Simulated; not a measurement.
# KBr: a listed cell, distorted in several ways, part 2 of 2

How do energy, forces, pressure and gap of KBr change under moves of single atoms, swapped elements, distortions that keep the symmetry, other functionals? Each case is one self-consistent run.

DFT PBE, scalar-relativistic, plane waves, PAW. Earlier steps stand in the parts before.

### 7 One atom moved

The COD entry's cell or inner coordinates are ideal or old and differ from later refinements, so a difference from it is no clean test against experiment.

The change: atom 2 (Br) moved by 0.37 Å.

Input file input.yaml:

```yaml
crystal:
  lattice:
    - [0.0, 3.2925, 3.2925]
    - [3.2925, 0.0, 3.2925]
    - [3.2925, 3.2925, 0.0]
  atoms:
    - { symbol: K, position: [0.0, 0.0, 0.0] }
    - { symbol: Br, position: [0.4681457859, 0.4893242217, 0.5952194381] }
basis:
  ecutwfc: 420
kpoints:
  mp_grid: { grid: [6, 6, 6] }
hamiltonian:
  xc: pbe
scf:
  occupations: { method: gaussian, width: 0.02 }
output:
  forces: true
  stress: true
  eigenvalues: true
```

Run with:

```sh
> dft run input.yaml --threads 1 --pin off --max-ram 1331MiB --backend cpu --events-out ev --progress --plain --runs-dir out
```

Output, cut to the lines that bear on the results:

```text
Warning: RAYON_NUM_THREADS=1 ignored (pool sized by the plan → 1); use --threads N
[...]
Pseudopotentials: kind: paw
Pseudopotential: K, paw, valence charge 9, recommended cutoff 420 eV (normal), K.paw
Pseudopotential: Br, paw, valence charge 7, recommended cutoff 420 eV (normal), Br.paw
Functional definition: PBE
[...]
Crystal: 2 atoms, lattice volume = 71.385 Å³
Basis set: ecut = 420 eV, 1411 PW (Γ), exchange–correlation on 64×64×64 points (8 copies of the dense FFT grid, shifted against one another)
Bands: 12, of which v1, the nominal top of the filled ones, is band 8 counted from 1 (7 counted from 0)
Symmetry: 1 space group operations
Space group: P1 (ITA 1), of the structure as read, at distance tolerance 4.1e-5 Å
k-points: 112 of 216 (time reversal used)
[...]
SCF iter   1: F=—  HF=-4324.403331 eV  |F-HF|=—  |Δ(HF+E_count)|=         —  Δρ=1.77e-4  dr2=1.75e-5  ethr=1.77e-3  ⟨swp⟩=7.1  Hψ=9823  notcnv=0
[...]
SCF iter   6: F=-4324.403130 eV  HF=-4324.403130 eV  |F-HF|=1.81e-9  |Δ(HF+E_count)|=   5.06e-9  Δρ=1.56e-6  dr2=2.47e-9  ethr=1.85e-10  ⟨swp⟩=2.4  Hψ=4412  notcnv=0
[...]
SCF converged after 6 iterations
Free energy (F): -4324.403130 eV
[...]
E sigma→0 (E₀):  -4324.403130 eV
Fermi energy:    3.322255 eV
[...]
--- Forces (eV/Å), atoms counted from 1 ---
  atom   1  K      0.39952159     0.25668571    -0.15332075
  atom   2  Br    -0.39952634    -0.25669373     0.15332312
[...]
--- Stress (GPa, compression-positive) ---
        2.302633      -0.340618       0.217488
       -0.340618       1.535783       0.150304
        0.217488       0.150304       1.027600
  P = ⅓ Tr σ = 1.6220 GPa (16.220 kbar)
--- Band table (eV; the first three rows and the last of 112) ---
  k-point 0: bands = ["-26.6105", "-11.2345", "-10.1012", "-10.0941", "-10.0616", "1.0615", "1.0637", "1.0805", "5.5640", "8.7202", "8.7943", "8.9912"]
[...]
```

It took 15 s on 1 thread of an x86-64 CPU, shared host; peak memory 0.42 GiB.

Sizes of the forces (eV/Å): K1 0.50, Br2 0.50.

### 8 Another functional, on a distorted cell: PBEsol

The change: strain xx, yy, zz, yz, xz, xy = -1.3, -1.3, -1.3, +0.0, +0.0, +0.0 %.

Input file input.yaml:

```yaml
crystal:
  lattice:
    - [0.0, 3.249862125, 3.249862125]
    - [3.249862125, 0.0, 3.249862125]
    - [3.249862125, 3.249862125, 0.0]
  atoms:
    - { symbol: K, position: [0.0, 0.0, 0.0] }
    - { symbol: Br, position: [0.5, 0.5, 0.5] }
basis:
  ecutwfc: 420
kpoints:
  mp_grid: { grid: [6, 6, 6] }
hamiltonian:
  xc: pbesol
scf:
  occupations: { method: gaussian, width: 0.02 }
output:
  forces: true
  stress: true
  eigenvalues: true
```

Run with:

```sh
> dft run input.yaml --threads 1 --pin off --max-ram 1331MiB --backend cpu --events-out ev --progress --plain --runs-dir out
```

Output, cut to the lines that bear on the results:

```text
Warning: RAYON_NUM_THREADS=1 ignored (pool sized by the plan → 1); use --threads N
[...]
[... 3 set-up lines as earlier in the session ...]
Functional definition: PBEsol
[...]
Crystal: 2 atoms, lattice volume = 68.648 Å³
Basis set: ecut = 420 eV, 1363 PW (Γ), exchange–correlation on 64×64×64 points (8 copies of the dense FFT grid, shifted against one another)
Bands: 12, of which v1, the nominal top of the filled ones, is band 8 counted from 1 (7 counted from 0)
[... 1 set-up line as earlier in the session ...]
Space group: Fm-3m (ITA 225), of the structure as read, at distance tolerance 4.1e-5 Å
k-points: 16 of 216
[...]
SCF iter   1: F=—  HF=-4255.983533 eV  |F-HF|=—  |Δ(HF+E_count)|=         —  Δρ=2.02e-3  dr2=2.83e-3  ethr=1.77e-3  ⟨swp⟩=6.9  Hψ=1348  notcnv=0
[...]
SCF iter   6: F=-4255.982326 eV  HF=-4255.982326 eV  |F-HF|=6.53e-9  |Δ(HF+E_count)|=   4.83e-8  Δρ=3.42e-6  dr2=9.80e-9  ethr=6.25e-10  ⟨swp⟩=6.0  Hψ=916  notcnv=0
[...]
SCF converged after 6 iterations
Free energy (F): -4255.982326 eV
[...]
E sigma→0 (E₀):  -4255.982326 eV
Fermi energy:    3.496258 eV
[...]
--- Forces (eV/Å), atoms counted from 1 ---
  atom   1  K     -0.00000000     0.00000000    -0.00000000
  atom   2  Br     0.00000000    -0.00000000    -0.00000000
[...]
--- Stress (GPa, compression-positive) ---
        0.379819      -0.000000       0.000000
       -0.000000       0.379819      -0.000000
        0.000000      -0.000000       0.379819
  P = ⅓ Tr σ = 0.3798 GPa (3.798 kbar)
--- Band table (eV; the first three rows and the last of 16) ---
  k-point 0: bands = ["-26.2170", "-11.0704", "-9.7666", "-9.7666", "-9.7666", "1.2978", "1.2978", "1.2978", "5.6946", "8.8292", "8.8292", "8.8292"]
[...]
```

It took 2.8 s on 1 thread of an x86-64 CPU, shared host; peak memory 0.32 GiB.

### 9 A change within the space group

What differs from the listed cell: strain xx, yy, zz, yz, xz, xy = -2.9, -2.9, -2.9, +0.0, +0.0, +0.0 %.

Input file input.yaml:

```yaml
crystal:
  lattice:
    - [0.0, 3.19787355, 3.19787355]
    - [3.19787355, 0.0, 3.19787355]
    - [3.19787355, 3.19787355, 0.0]
  atoms:
    - { symbol: K, position: [0.0, 0.0, 0.0] }
    - { symbol: Br, position: [0.5, 0.5, 0.5] }
basis:
  ecutwfc: 420
kpoints:
  mp_grid: { grid: [6, 6, 6] }
hamiltonian:
  xc: pbe
scf:
  occupations: { method: gaussian, width: 0.02 }
output:
  forces: true
  stress: true
  eigenvalues: true
  populations: true
```

Run with:

```sh
> dft run input.yaml --threads 1 --pin off --max-ram 1331MiB --backend cpu --events-out ev --progress --plain --runs-dir out
```

Output, cut to the lines that bear on the results:

```text
Warning: RAYON_NUM_THREADS=1 ignored (pool sized by the plan → 1); use --threads N
[...]
[... 4 set-up lines as earlier in the session ...]
[...]
Crystal: 2 atoms, lattice volume = 65.405 Å³
Basis set: ecut = 420 eV, 1243 PW (Γ), exchange–correlation on 64×64×64 points (8 copies of the dense FFT grid, shifted against one another)
Bands: 12, of which v1, the nominal top of the filled ones, is band 8 counted from 1 (7 counted from 0)
[... 1 set-up line as earlier in the session ...]
Space group: Fm-3m (ITA 225), of the structure as read, at distance tolerance 4.0e-5 Å
k-points: 16 of 216
[...]
SCF iter   1: F=—  HF=-4324.431342 eV  |F-HF|=—  |Δ(HF+E_count)|=         —  Δρ=1.73e-4  dr2=1.25e-5  ethr=1.77e-3  ⟨swp⟩=7.4  Hψ=1374  notcnv=0
[...]
SCF iter   6: F=-4324.431146 eV  HF=-4324.431146 eV  |F-HF|=1.85e-8  |Δ(HF+E_count)|=   3.70e-8  Δρ=4.63e-6  dr2=2.35e-8  ethr=6.25e-10  ⟨swp⟩=5.0  Hψ=829  notcnv=0
[...]
SCF converged after 6 iterations
Free energy (F): -4324.431146 eV
[...]
E sigma→0 (E₀):  -4324.431146 eV
Fermi energy:    4.102581 eV
[...]
--- Forces (eV/Å), atoms counted from 1 ---
  atom   1  K     -0.00000000     0.00000000    -0.00000000
  atom   2  Br     0.00000000    -0.00000000     0.00000000
[...]
--- Stress (GPa, compression-positive) ---
        2.687043      -0.000000       0.000000
        0.000000       2.687043      -0.000000
       -0.000000       0.000000       2.687043
  P = ⅓ Tr σ = 2.6870 GPa (26.870 kbar)
--- Band table (eV; the first three rows and the last of 16) ---
  k-point 0: bands = ["-25.8392", "-10.6682", "-9.3247", "-9.3247", "-9.3247", "1.7502", "1.7502", "1.7502", "6.4548", "9.3570", "9.3570", "9.3570"]
[...]
--- Löwdin populations: 2 sites ---
  site symbol       q [e]
     0      K      8.2938
     1     Br      7.6506
  spilling = 0.003475 (of n_electrons = 16.000000)
```

It took 2.8 s on 1 thread of an x86-64 CPU, shared host; peak memory 0.32 GiB.

Per atom:

```
atom  Löwdin electrons
  K1              8.29
 Br2              7.65
```

### 10 One atom moved

Against the listed cell: atom 1 (K) moved by 0.04 Å.

Input file input.yaml:

```yaml
crystal:
  lattice:
    - [0.0, 3.2925, 3.2925]
    - [3.2925, 0.0, 3.2925]
    - [3.2925, 3.2925, 0.0]
  atoms:
    - { symbol: K, position: [0.0086879271, -0.0099028094, 0.0031085801] }
    - { symbol: Br, position: [0.5, 0.5, 0.5] }
basis:
  ecutwfc: 420
kpoints:
  mp_grid: { grid: [6, 6, 6] }
hamiltonian:
  xc: pbe
scf:
  occupations: { method: gaussian, width: 0.02 }
output:
  forces: true
  stress: true
  eigenvalues: true
```

Run with:

```sh
> dft run input.yaml --threads 1 --pin off --max-ram 1331MiB --backend cpu --events-out ev --progress --plain --runs-dir out
```

Output, cut to the lines that bear on the results:

```text
Warning: RAYON_NUM_THREADS=1 ignored (pool sized by the plan → 1); use --threads N
[...]
[... 4 set-up lines as earlier in the session ...]
[...]
Crystal: 2 atoms, lattice volume = 71.385 Å³
Basis set: ecut = 420 eV, 1411 PW (Γ), exchange–correlation on 64×64×64 points (8 copies of the dense FFT grid, shifted against one another)
Bands: 12, of which v1, the nominal top of the filled ones, is band 8 counted from 1 (7 counted from 0)
[... 2 set-up lines as earlier in the session ...]
k-points: 112 of 216 (time reversal used)
[...]
SCF iter   1: F=—  HF=-4324.493133 eV  |F-HF|=—  |Δ(HF+E_count)|=         —  Δρ=1.69e-4  dr2=1.10e-5  ethr=1.77e-3  ⟨swp⟩=6.8  Hψ=9467  notcnv=0
[...]
SCF iter   6: F=-4324.492885 eV  HF=-4324.492885 eV  |F-HF|=4.36e-8  |Δ(HF+E_count)|=   6.08e-8  Δρ=6.62e-6  dr2=5.28e-8  ethr=6.25e-10  ⟨swp⟩=4.7  Hψ=4742  notcnv=0
[...]
SCF converged after 6 iterations
Free energy (F): -4324.492885 eV
[...]
E sigma→0 (E₀):  -4324.492885 eV
Fermi energy:    3.342113 eV
[...]
--- Forces (eV/Å), atoms counted from 1 ---
  atom   1  K      0.02824703    -0.04927723     0.00503869
  atom   2  Br    -0.02824738     0.04927253    -0.00503983
[...]
--- Stress (GPa, compression-positive) ---
        0.841991       0.004551      -0.000469
        0.004551       0.863649       0.000812
       -0.000469       0.000812       0.831612
  P = ⅓ Tr σ = 0.8458 GPa (8.458 kbar)
--- Band table (eV; the first three rows and the last of 112) ---
  k-point 0: bands = ["-26.6449", "-11.1856", "-10.1234", "-10.1233", "-10.1229", "1.1146", "1.1147", "1.1148", "5.5694", "8.7212", "8.7231", "8.7246"]
[...]
```

Wall time 15 s (1 thread of an x86-64 CPU, shared host); peak memory 0.42 GiB.

Sizes of the forces (eV/Å): K1 0.06, Br2 0.06.

### 11 All points side by side

This closing draws on all 2 parts.

| step | case | energy (meV/atom) | pressure (GPa) | largest force (eV/Å) | gap on the mesh (eV) |
| --- | --- | --- | --- | --- | --- |
| 2 | a change within the space group | +0.0 | 0.0 | 0.00 | 4.32 |
| 3 | a distortion that keeps the symmetry | +7.6 | -0.8 | 0.00 | 4.14 |
| 4 | a single atom displaced | +5.6 | 0.8 | 0.06 | 4.45 |
| 6 | substitution of an element, cell strained: Br → I | n/a | 1.5 | 0.00 | 4.12 |
| 7 | one atom moved | +50.4 | 1.6 | 0.50 | 4.48 |
| 8 | another functional, on a distorted cell: PBEsol | n/a | 0.4 | 0.00 | 4.40 |
| 9 | a change within the space group | +36.4 | 2.7 | 0.00 | 4.70 |
| 10 | one atom moved | +5.6 | 0.8 | 0.06 | 4.45 |

Energies are counted from step 2, with the smearing taken to zero. Other atoms or functionals have another zero of energy (n/a). 

Among the distorted cells of the listed formula and level the largest force, 0.50 eV/Å, comes in step 7, shared by 2 atoms. Among the distorted cells of the listed formula and level the gap runs from 4.14 eV to 4.70 eV. These runs have no spin-orbit coupling; with I it would split and shift bands.

The gaps are Kohn-Sham values of a semilocal functional, not quasiparticle or optical gaps. Such gaps usually fall short of the measured ones; spin-orbit coupling, left out here, narrows gaps with I, so the two errors partly cancel.
